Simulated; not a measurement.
# TiH3 (doublet): the correlation ladder at distance Ti1–H3 = 1.592 Å, def2-SVP

How much of the correlation energy of TiH3 (doublet) does each wave-function method recover here?

Computed with an electronic-structure code, Gaussian basis. Level: def2-SVP, core rule «outside noble gas», up to 9 orbitals frozen.

To be run: UHF; CCSD(T) on ROHF; CCSD(T) on UHF; CISD as a restricted active space (open shells left free, so some higher excitations enter); CCSDT(Q) on ROHF; CCSDT(Q) on UHF; CISDTQ; CCSDTQ on ROHF; CCSDTQ on UHF; CASSCF and MRCISD+Q, 3 electrons in 3 orbitals; CASSCF and NEVPT2, 3 electrons in 3 orbitals; Full CI.

12 further runs of the same task are left out: 12 for a known fault of the program. Runs told in other sessions of the task aren't counted.

**1. The geometry**

The geometry derives from a PBE0/def2-TZVP stationary point (not a proven minimum). One bond is set to the value named and the two fragments are kept rigid.

4 atoms, charge 0, spin multiplicity 2.

Atoms are counted from 1 here; the program's logs count them from 0.

Bond lengths: Ti1–H2 1.731 Å, Ti1–H3 1.592 Å, Ti1–H4 1.731 Å. Angles: H2–Ti1–H3 120.0°, H2–Ti1–H4 120.0°, H3–Ti1–H4 120.0°.

In the tables R marks a restricted open-shell determinant and U an unrestricted one; 'pair' is the active space of 3 electrons in 3 orbitals; energies count from the table's Hartree-Fock row.

**2. UHF**

in.yaml

```yaml
crystal:
  periodic: [false, false, false]
  atoms:
    - {symbol: Ti, position_ang: [-0.001398, 0.002377, -0.000007]}
    - {symbol: H, position_ang: [1.729772, 0.016068, 0.006459]}
    - {symbol: H, position_ang: [-0.808266, 1.374751, -0.004176]}
    - {symbol: H, position_ang: [-0.855131, -1.503715, -0.001941]}
basis:
  gaussian: {orbitals: def2-SVP}
magnetization: {spin_polarized: true, initial_magnetization: 1}
hamiltonian: {xc: hf}
output: {orbitals: {seedname: orbitals}}
```

Run with:

```bash
> dft run in.yaml --threads 1 --pin off --events-out ev --progress --plain --max-ram 2880MiB --backend cpu
```

The log of the run:

```text
Functional definition: HF
  name "HF"
  cite "Fock, Z. Phys. 61, 126 (1930) doi:10.1007/BF01340294"
  parent pbe
  exchange = exact_x
  correlation = 0
510 factors; integrals over basis functions are off by at most 1.3e-3 eV
mean field evaluation 1: about -23124.2423 eV, gradient 1.8e1 eV
mean field evaluation 2: about -23124.2709 eV, gradient 1.8e1 eV
mean field evaluation 4: about -23128.2449 eV, gradient 2.7e0 eV
mean field evaluation 8: about -23128.4215 eV, gradient 2.9e-1 eV
mean field evaluation 16: about -23128.4300 eV, gradient 2.3e-5 eV
mean field evaluation 32: about -23128.3856 eV, gradient 9.2e-2 eV
mean field evaluation 64: about -23127.5021 eV, gradient 6.0e0 eV
mean field evaluation 96: about -23126.8760 eV, gradient 6.3e-1 eV
mean field evaluation 128: about -23128.3421 eV, gradient 1.4e-1 eV
mean field evaluation 160: about -23128.3435 eV, gradient 7.6e-4 eV
mean field evaluation 192: about -23128.4300 eV, gradient 2.9e-4 eV
mean field evaluation 224: about -23128.4048 eV, gradient 2.3e-1 eV
mean field -23128.42998493 eV, -849.9541249334 hartree, gradient 9.7e-6 eV, S^2 0.772920; 6 other end points of the search recorded, 0 dependent functions left out
reference -23128.42998493 eV, -849.9541249334 hartree; 13, 12 occupied and 33, 34 virtual orbitals, 510 factors
Total energy: -23128.42998493 eV, -849.9541249334 hartree
```

Run time: 1.7 s. Hardware: 1 thread of AMD EPYC 7R13, shared host.

From the report: ⟨S²⟩ of the determinant 0.773 (pure doublet: 0.75).

**3. CCSD(T) on ROHF**

Edit in.yaml of step 2 so:

```diff
@@ -9,4 +9,4 @@
   gaussian: {orbitals: def2-SVP}
-magnetization: {spin_polarized: true, initial_magnetization: 1}
-hamiltonian: {xc: hf}
-output: {orbitals: {seedname: orbitals}}
+magnetization: {spin_polarized: false, initial_magnetization: 1}
+correlation: {method: ccsd_t, electrons: outside_noble_gas}
+output: {forces: true}
```

Launched as before.

The log of the run, shortened:

```text
Functional definition: HF
  name "HF"
  cite "Fock, Z. Phys. 61, 126 (1930) doi:10.1007/BF01340294"
  parent pbe
[...]
510 factors; integrals over basis functions are off by at most 1.3e-3 eV
[...]
mean field -23128.34876046 eV, -849.9511399890 hartree, gradient 2.0e-6 eV, S^2 0.750000; 20 other end points of the search recorded, 0 dependent functions left out
[...]
determinant -23128.34876046 eV, -849.9511399890 hartree, with singles and doubles -23131.63992320 eV, -850.0720879891 hartree
determinant -23128.27633678 eV, -849.9484784681 hartree, with singles and doubles -23131.48257185 eV, -850.0663054334 hartree
determinant -23128.27492844 eV, -849.9484267122 hartree, with singles and doubles -23131.47504438 eV, -850.0660288041 hartree
determinant -23128.27438610 eV, -849.9484067818 hartree, with singles and doubles -23131.47266471 eV, -850.0659413526 hartree
[...]
9 core orbitals not correlated: weight in the atoms' cores, before any rotation towards them, 0.999 or more for the frozen orbitals, at most 0.000 for the correlated occupied ones
reference -23128.34876046 eV, -849.9511399890 hartree; 4, 3 occupied and 33, 34 virtual orbitals, 510 factors
second order -2.46947120 eV of doubles, -0.01718556 eV of singles
cycle   1  -3.29285279 eV  change    1.8e-6 eV  update   2.3e-6
[...]
cycle  10  -3.29285426 eV  change    7.1e-9 eV  update   3.6e-8
perturbative correction -0.11126568 eV, -0.0040889382 hartree
[...]
Total energy: -23131.75288040 eV, -850.0762390894 hartree
Atom 0 at    -0.001398     0.002377    -0.000007 Å, force     0.965171    -1.641625     0.004986 eV/Å
Atom 1 at     1.729772     0.016068     0.006459 Å, force     0.233216     0.042307     0.000837 eV/Å
Atom 2 at    -0.808266     1.374751    -0.004176 Å, force    -1.048018     1.782537    -0.005414 eV/Å
Atom 3 at    -0.855131    -1.503715    -0.001941 Å, force    -0.150368    -0.183219    -0.000409 eV/Å
Dipole moment:    -0.046063     0.078347    -0.000238 e Å
```

It took 9.5 s on 1 thread of AMD EPYC 7R13, shared host.

From the report: correlation -3.4041 eV; T1 0.044; largest double amplitude 0.04.

**4. CCSD(T) on UHF**

Edit in.yaml of step 3 so:

```diff
@@ -9,3 +9,3 @@
   gaussian: {orbitals: def2-SVP}
-magnetization: {spin_polarized: false, initial_magnetization: 1}
+magnetization: {spin_polarized: true, initial_magnetization: 1}
 correlation: {method: ccsd_t, electrons: outside_noble_gas}
```

Same command.

The log of the run, shortened:

```text
Functional definition: HF
  name "HF"
  cite "Fock, Z. Phys. 61, 126 (1930) doi:10.1007/BF01340294"
  parent pbe
[...]
510 factors; integrals over basis functions are off by at most 1.3e-3 eV
[...]
mean field -23128.42998493 eV, -849.9541249334 hartree, gradient 2.9e-6 eV, S^2 0.772920; 21 other end points of the search recorded, 0 dependent functions left out
determinant -23128.42998493 eV, -849.9541249334 hartree, with singles and doubles -23131.66813233 eV, -850.0731246553 hartree
determinant -23128.34348009 eV, -849.9509459391 hartree, with singles and doubles -23131.51211660 eV, -850.0673911830 hartree
determinant -23128.34198675 eV, -849.9508910599 hartree, with singles and doubles -23131.52219539 eV, -850.0677615718 hartree
determinant -23126.83129816 eV, -849.8953742781 hartree, with singles and doubles -23130.04428800 eV, -850.0134494768 hartree
[...]
9 core orbitals not correlated: weight in the atoms' cores, before any rotation towards them, 0.999 or more for the frozen orbitals, at most 0.000 for the correlated occupied ones
reference -23128.42998493 eV, -849.9541249334 hartree; 4, 3 occupied and 33, 34 virtual orbitals, 510 factors
second order -2.44860900 eV of doubles, -0.00000000 eV of singles
cycle   1  -3.24045176 eV  change    9.7e-7 eV  update   1.9e-6
[...]
cycle   9  -3.24045272 eV  change   -8.2e-9 eV  update   4.2e-8
perturbative correction -0.10917762 eV, -0.0040122036 hartree
[...]
Total energy: -23131.77961527 eV, -850.0772215779 hartree
Atom 0 at    -0.001398     0.002377    -0.000007 Å, force     0.964917    -1.641194     0.004985 eV/Å
Atom 1 at     1.729772     0.016068     0.006459 Å, force     0.235252     0.042337     0.000845 eV/Å
Atom 2 at    -0.808266     1.374751    -0.004176 Å, force    -1.048784     1.783841    -0.005418 eV/Å
Atom 3 at    -0.855131    -1.503715    -0.001941 Å, force    -0.151385    -0.184984    -0.000412 eV/Å
Dipole moment:    -0.046298     0.078747    -0.000239 e Å
```

Wall time 10 s (1 thread of AMD EPYC 7R13, shared host).

From the report: ⟨S²⟩ of the determinant 0.773 (pure doublet: 0.75); correlation -3.3496 eV; T1 0.040; largest double amplitude 0.04.

**5. CISD as a restricted active space (open shells left free, so some higher excitations enter)**

Edit in.yaml of step 4 so:

```diff
@@ -9,4 +9,3 @@
   gaussian: {orbitals: def2-SVP}
-magnetization: {spin_polarized: true, initial_magnetization: 1}
-correlation: {method: ccsd_t, electrons: outside_noble_gas}
-output: {forces: true}
+magnetization: {spin_polarized: false, initial_magnetization: 1}
+correlation: {active_space: {ras: {orbitals: [3, 1, 33], electrons: 7, max_holes: 2, max_particles: 2}, fixed_orbitals: true}}
```

Same command.

The log of the run, shortened:

```text
Functional definition: HF
  name "HF"
  cite "Fock, Z. Phys. 61, 126 (1930) doi:10.1007/BF01340294"
  parent pbe
[...]
510 factors; integrals over basis functions are off by at most 1.3e-3 eV
[...]
mean field -23128.34876046 eV, -849.9511399890 hartree, gradient 2.0e-6 eV, S^2 0.750000; 18 other end points of the search recorded, 0 dependent functions left out
reference -23128.34876046 eV, -849.9511399890 hartree; 13, 12 occupied and 33, 34 virtual orbitals, 510 factors
state -23131.48294825 eV, -850.0663192660 hartree
Total energy: -23131.48294825 eV, -850.0663192660 hartree
```

Wall time 2.6 s (1 thread of AMD EPYC 7R13, shared host).

From the report: 7,377 determinants.

**6. CCSDT(Q) on ROHF**

Edit in.yaml of step 5 so:

```diff
@@ -10,2 +10,2 @@
 magnetization: {spin_polarized: false, initial_magnetization: 1}
-correlation: {active_space: {ras: {orbitals: [3, 1, 33], electrons: 7, max_holes: 2, max_particles: 2}, fixed_orbitals: true}}
+correlation: {method: ccsdt_q, electrons: outside_noble_gas}
```

Same command.

The log of the run, shortened:

```text
Functional definition: HF
  name "HF"
  cite "Fock, Z. Phys. 61, 126 (1930) doi:10.1007/BF01340294"
  parent pbe
[...]
902 factors; integrals over basis functions are off by at most 1.1e-7 eV
[...]
mean field -23128.34878356 eV, -849.9511408381 hartree, gradient 2.6e-6 eV, S^2 0.750000; 17 other end points of the search recorded, 0 dependent functions left out
[...]
determinant -23128.34878356 eV, -849.9511408381 hartree, with singles and doubles -23131.63995385 eV, -850.0720891152 hartree
determinant -23128.27636003 eV, -849.9484793222 hartree, with singles and doubles -23131.48259811 eV, -850.0663063985 hartree
determinant -23128.27440955 eV, -849.9484076437 hartree, with singles and doubles -23131.47269074 eV, -850.0659423094 hartree
determinant -23126.73541355 eV, -849.8918505838 hartree, with singles and doubles -23130.01287517 eV, -850.0122950768 hartree
determinant -23126.51241887 eV, -849.8836556805 hartree, with singles and doubles -23129.78818533 eV, -850.0040378774 hartree
determinant -23128.34878356 eV, -849.9511408381 hartree, with singles and doubles -23131.64164544 eV, -850.0721512801 hartree
determinant -23128.27636003 eV, -849.9484793222 hartree, with singles and doubles -23131.48422957 eV, -850.0663663535 hartree
determinant -23128.27440955 eV, -849.9484076437 hartree, with singles and doubles -23131.47443525 eV, -850.0660064189 hartree
9 core orbitals not correlated: weight in the atoms' cores, before any rotation towards them, 0.999 or more for the frozen orbitals, at most 0.000 for the correlated occupied ones
reference -23128.34878356 eV, -849.9511408381 hartree; 4, 3 occupied and 33, 34 virtual orbitals, 902 factors
second order -2.46949130 eV of doubles, -0.01718552 eV of singles
cycle   1  -2.94908702 eV  change   -4.6e-1 eV  update   8.7e-2
[...]
cycle  22  -3.44364476 eV  change   -2.3e-7 eV  update   5.8e-7
perturbative correction 0.00000709 eV, 0.0000002606 hartree
Total energy: -23131.79242123 eV, -850.0776921881 hartree
```

Wall time 20 s (1 thread of AMD EPYC 7R13, shared host); peak memory 0.28 GiB.

From the report: correlation -3.4436 eV; T1 0.045; largest double amplitude 0.05.

**7. CCSDT(Q) on UHF**

Edit in.yaml of step 6 so:

```diff
@@ -9,3 +9,3 @@
   gaussian: {orbitals: def2-SVP}
-magnetization: {spin_polarized: false, initial_magnetization: 1}
+magnetization: {spin_polarized: true, initial_magnetization: 1}
 correlation: {method: ccsdt_q, electrons: outside_noble_gas}
```

The command is unchanged.

The log of the run, shortened:

```text
Functional definition: HF
  name "HF"
  cite "Fock, Z. Phys. 61, 126 (1930) doi:10.1007/BF01340294"
  parent pbe
[...]
902 factors; integrals over basis functions are off by at most 1.1e-7 eV
[...]
mean field -23128.43000802 eV, -849.9541257819 hartree, gradient 3.2e-6 eV, S^2 0.772920; 21 other end points of the search recorded, 0 dependent functions left out
determinant -23128.43000802 eV, -849.9541257819 hartree, with singles and doubles -23131.66816248 eV, -850.0731257634 hartree
determinant -23128.34350361 eV, -849.9509468032 hartree, with singles and doubles -23131.51214294 eV, -850.0673921509 hartree
determinant -23128.34201006 eV, -849.9508919164 hartree, with singles and doubles -23131.52222186 eV, -850.0677625443 hartree
determinant -23126.83132819 eV, -849.8953753816 hartree, with singles and doubles -23130.04432002 eV, -850.0134506535 hartree
[...]
determinant -23128.43000802 eV, -849.9541257819 hartree, with singles and doubles -23131.67046820 eV, -850.0732104968 hartree
determinant -23128.34350361 eV, -849.9509468032 hartree, with singles and doubles -23131.51422399 eV, -850.0674686282 hartree
determinant -23128.34201006 eV, -849.9508919164 hartree, with singles and doubles -23131.52414961 eV, -850.0678333879 hartree
9 core orbitals not correlated: weight in the atoms' cores, before any rotation towards them, 0.999 or more for the frozen orbitals, at most 0.000 for the correlated occupied ones
reference -23128.43000802 eV, -849.9541257819 hartree; 4, 3 occupied and 33, 34 virtual orbitals, 902 factors
second order -2.44862860 eV of doubles, -0.00000000 eV of singles
cycle   1  -2.90607489 eV  change   -4.6e-1 eV  update   8.4e-2
[...]
cycle  22  -3.39081921 eV  change    2.4e-8 eV  update   5.9e-7
perturbative correction -0.00395699 eV, -0.0001454166 hartree
Total energy: -23131.82478422 eV, -850.0788815062 hartree
```

It took 21 s on 1 thread of AMD EPYC 7R13, shared host; peak memory 0.27 GiB.

From the report: ⟨S²⟩ of the determinant 0.773 (pure doublet: 0.75); correlation -3.3948 eV; T1 0.041; largest double amplitude 0.05.

**8. CISDTQ**

Edit in.yaml of step 7 so:

```diff
@@ -9,3 +9,3 @@
   gaussian: {orbitals: def2-SVP}
-magnetization: {spin_polarized: true, initial_magnetization: 1}
-correlation: {method: ccsdt_q, electrons: outside_noble_gas}
+magnetization: {spin_polarized: false, initial_magnetization: 1}
+correlation: {active_space: {ras: {orbitals: [3, 1, 33], electrons: 7, max_holes: 4, max_particles: 4}, fixed_orbitals: true}}
```

Run with:

```bash
> dft run in.yaml --threads 2 --pin off --events-out ev --progress --plain --max-ram 34560MiB --backend cuda --devices 0, --max-vram 37GiB
```

The log of the run, shortened:

```text
Functional definition: HF
  name "HF"
  cite "Fock, Z. Phys. 61, 126 (1930) doi:10.1007/BF01340294"
  parent pbe
[...]
510 factors; integrals over basis functions are off by at most 1.3e-3 eV
[...]
mean field -23128.34876046 eV, -849.9511399890 hartree, gradient 2.0e-6 eV, S^2 0.750000; 17 other end points of the search recorded, 0 dependent functions left out
reference -23128.34876046 eV, -849.9511399890 hartree; 13, 12 occupied and 33, 34 virtual orbitals, 510 factors
state -23131.78000283 eV, -850.0772358202 hartree
Total energy: -23131.78000283 eV, -850.0772358202 hartree
```

Run time: 6 s. Hardware: 1 × H100 (card shared with other runs) with 2 threads of AMD EPYC 7R13, shared host; peak host memory 0.89 GiB.

From the report: 2,910,801 determinants.

**9. CCSDTQ on ROHF**

Edit in.yaml of step 8 so:

```diff
@@ -10,2 +10,2 @@
 magnetization: {spin_polarized: false, initial_magnetization: 1}
-correlation: {active_space: {ras: {orbitals: [3, 1, 33], electrons: 7, max_holes: 4, max_particles: 4}, fixed_orbitals: true}}
+correlation: {method: ccsdtq, electrons: outside_noble_gas}
```

Same command.

The log of the run, shortened:

```text
Functional definition: HF
  name "HF"
  cite "Fock, Z. Phys. 61, 126 (1930) doi:10.1007/BF01340294"
  parent pbe
[...]
902 factors; integrals over basis functions are off by at most 1.1e-7 eV
[...]
mean field -23128.34878356 eV, -849.9511408381 hartree, gradient 2.6e-6 eV, S^2 0.750000; 17 other end points of the search recorded, 0 dependent functions left out
[...]
determinant -23128.34878356 eV, -849.9511408381 hartree, with singles and doubles -23131.63995278 eV, -850.0720890759 hartree
determinant -23128.27636003 eV, -849.9484793222 hartree, with singles and doubles -23131.48259695 eV, -850.0663063560 hartree
determinant -23128.27440955 eV, -849.9484076437 hartree, with singles and doubles -23131.47268998 eV, -850.0659422815 hartree
determinant -23126.73541355 eV, -849.8918505838 hartree, with singles and doubles -23130.01287360 eV, -850.0122950189 hartree
determinant -23126.51241887 eV, -849.8836556805 hartree, with singles and doubles -23129.78818388 eV, -850.0040378240 hartree
determinant -23128.34878356 eV, -849.9511408381 hartree, with singles and doubles -23131.64164434 eV, -850.0721512396 hartree
determinant -23128.27636003 eV, -849.9484793222 hartree, with singles and doubles -23131.48422901 eV, -850.0663663329 hartree
determinant -23128.27440955 eV, -849.9484076437 hartree, with singles and doubles -23131.47443440 eV, -850.0660063876 hartree
9 core orbitals not correlated: weight in the atoms' cores, before any rotation towards them, 0.999 or more for the frozen orbitals, at most 0.000 for the correlated occupied ones
reference -23128.34878356 eV, -849.9511408381 hartree; 4, 3 occupied and 33, 34 virtual orbitals, 902 factors
second order -2.46949130 eV of doubles, -0.01718552 eV of singles
cycle   1  -2.94908865 eV  change   -4.6e-1 eV  update   8.7e-2
[...]
cycle  25  -3.44402128 eV  change   -7.0e-7 eV  update   6.7e-7
Total energy: -23131.79280485 eV, -850.0777062858 hartree
```

Wall time 19 s (1 × H100 (card shared with other runs) with 2 threads of AMD EPYC 7R13, shared host); peak host memory 0.88 GiB.

From the report: correlation -3.4440 eV; T1 0.043; largest double amplitude 0.05.

**10. CCSDTQ on UHF**

Edit in.yaml of step 9 so:

```diff
@@ -9,3 +9,3 @@
   gaussian: {orbitals: def2-SVP}
-magnetization: {spin_polarized: false, initial_magnetization: 1}
+magnetization: {spin_polarized: true, initial_magnetization: 1}
 correlation: {method: ccsdtq, electrons: outside_noble_gas}
```

The command is unchanged.

The log of the run, shortened:

```text
Functional definition: HF
  name "HF"
  cite "Fock, Z. Phys. 61, 126 (1930) doi:10.1007/BF01340294"
  parent pbe
[...]
902 factors; integrals over basis functions are off by at most 1.1e-7 eV
[...]
mean field -23128.43000802 eV, -849.9541257819 hartree, gradient 3.2e-6 eV, S^2 0.772920; 18 other end points of the search recorded, 0 dependent functions left out
determinant -23128.43000802 eV, -849.9541257819 hartree, with singles and doubles -23131.66816140 eV, -850.0731257237 hartree
determinant -23128.34350361 eV, -849.9509468032 hartree, with singles and doubles -23131.51214220 eV, -850.0673921238 hartree
determinant -23128.34201006 eV, -849.9508919164 hartree, with singles and doubles -23131.52222099 eV, -850.0677625123 hartree
determinant -23126.83132819 eV, -849.8953753816 hartree, with singles and doubles -23130.04431849 eV, -850.0134505972 hartree
[...]
determinant -23124.95997128 eV, -849.8266042836 hartree, with singles and doubles -23127.88372935 eV, -849.9340504109 hartree
determinant -23128.43000802 eV, -849.9541257819 hartree, with singles and doubles -23131.67046705 eV, -850.0732104548 hartree
determinant -23128.34350361 eV, -849.9509468032 hartree, with singles and doubles -23131.51422307 eV, -850.0674685945 hartree
determinant -23128.34201006 eV, -849.9508919164 hartree, with singles and doubles -23131.52414895 eV, -850.0678333637 hartree
9 core orbitals not correlated: weight in the atoms' cores, before any rotation towards them, 0.999 or more for the frozen orbitals, at most 0.000 for the correlated occupied ones
reference -23128.43000802 eV, -849.9541257819 hartree; 4, 3 occupied and 33, 34 virtual orbitals, 902 factors
second order -2.44862860 eV of doubles, -0.00000000 eV of singles
cycle   1  -2.90607651 eV  change   -4.6e-1 eV  update   8.4e-2
[...]
cycle  26  -3.39137849 eV  change    6.1e-9 eV  update   3.8e-7
Total energy: -23131.82138651 eV, -850.0787566427 hartree
```

Run time: 19 s. Hardware: 1 × H100 (card shared with other runs) with 2 threads of AMD EPYC 7R13, shared host; peak host memory 0.87 GiB.

From the report: ⟨S²⟩ of the determinant 0.773 (pure doublet: 0.75); correlation -3.3914 eV; T1 0.040; largest double amplitude 0.05.

(Continued in part 2 of 2.)
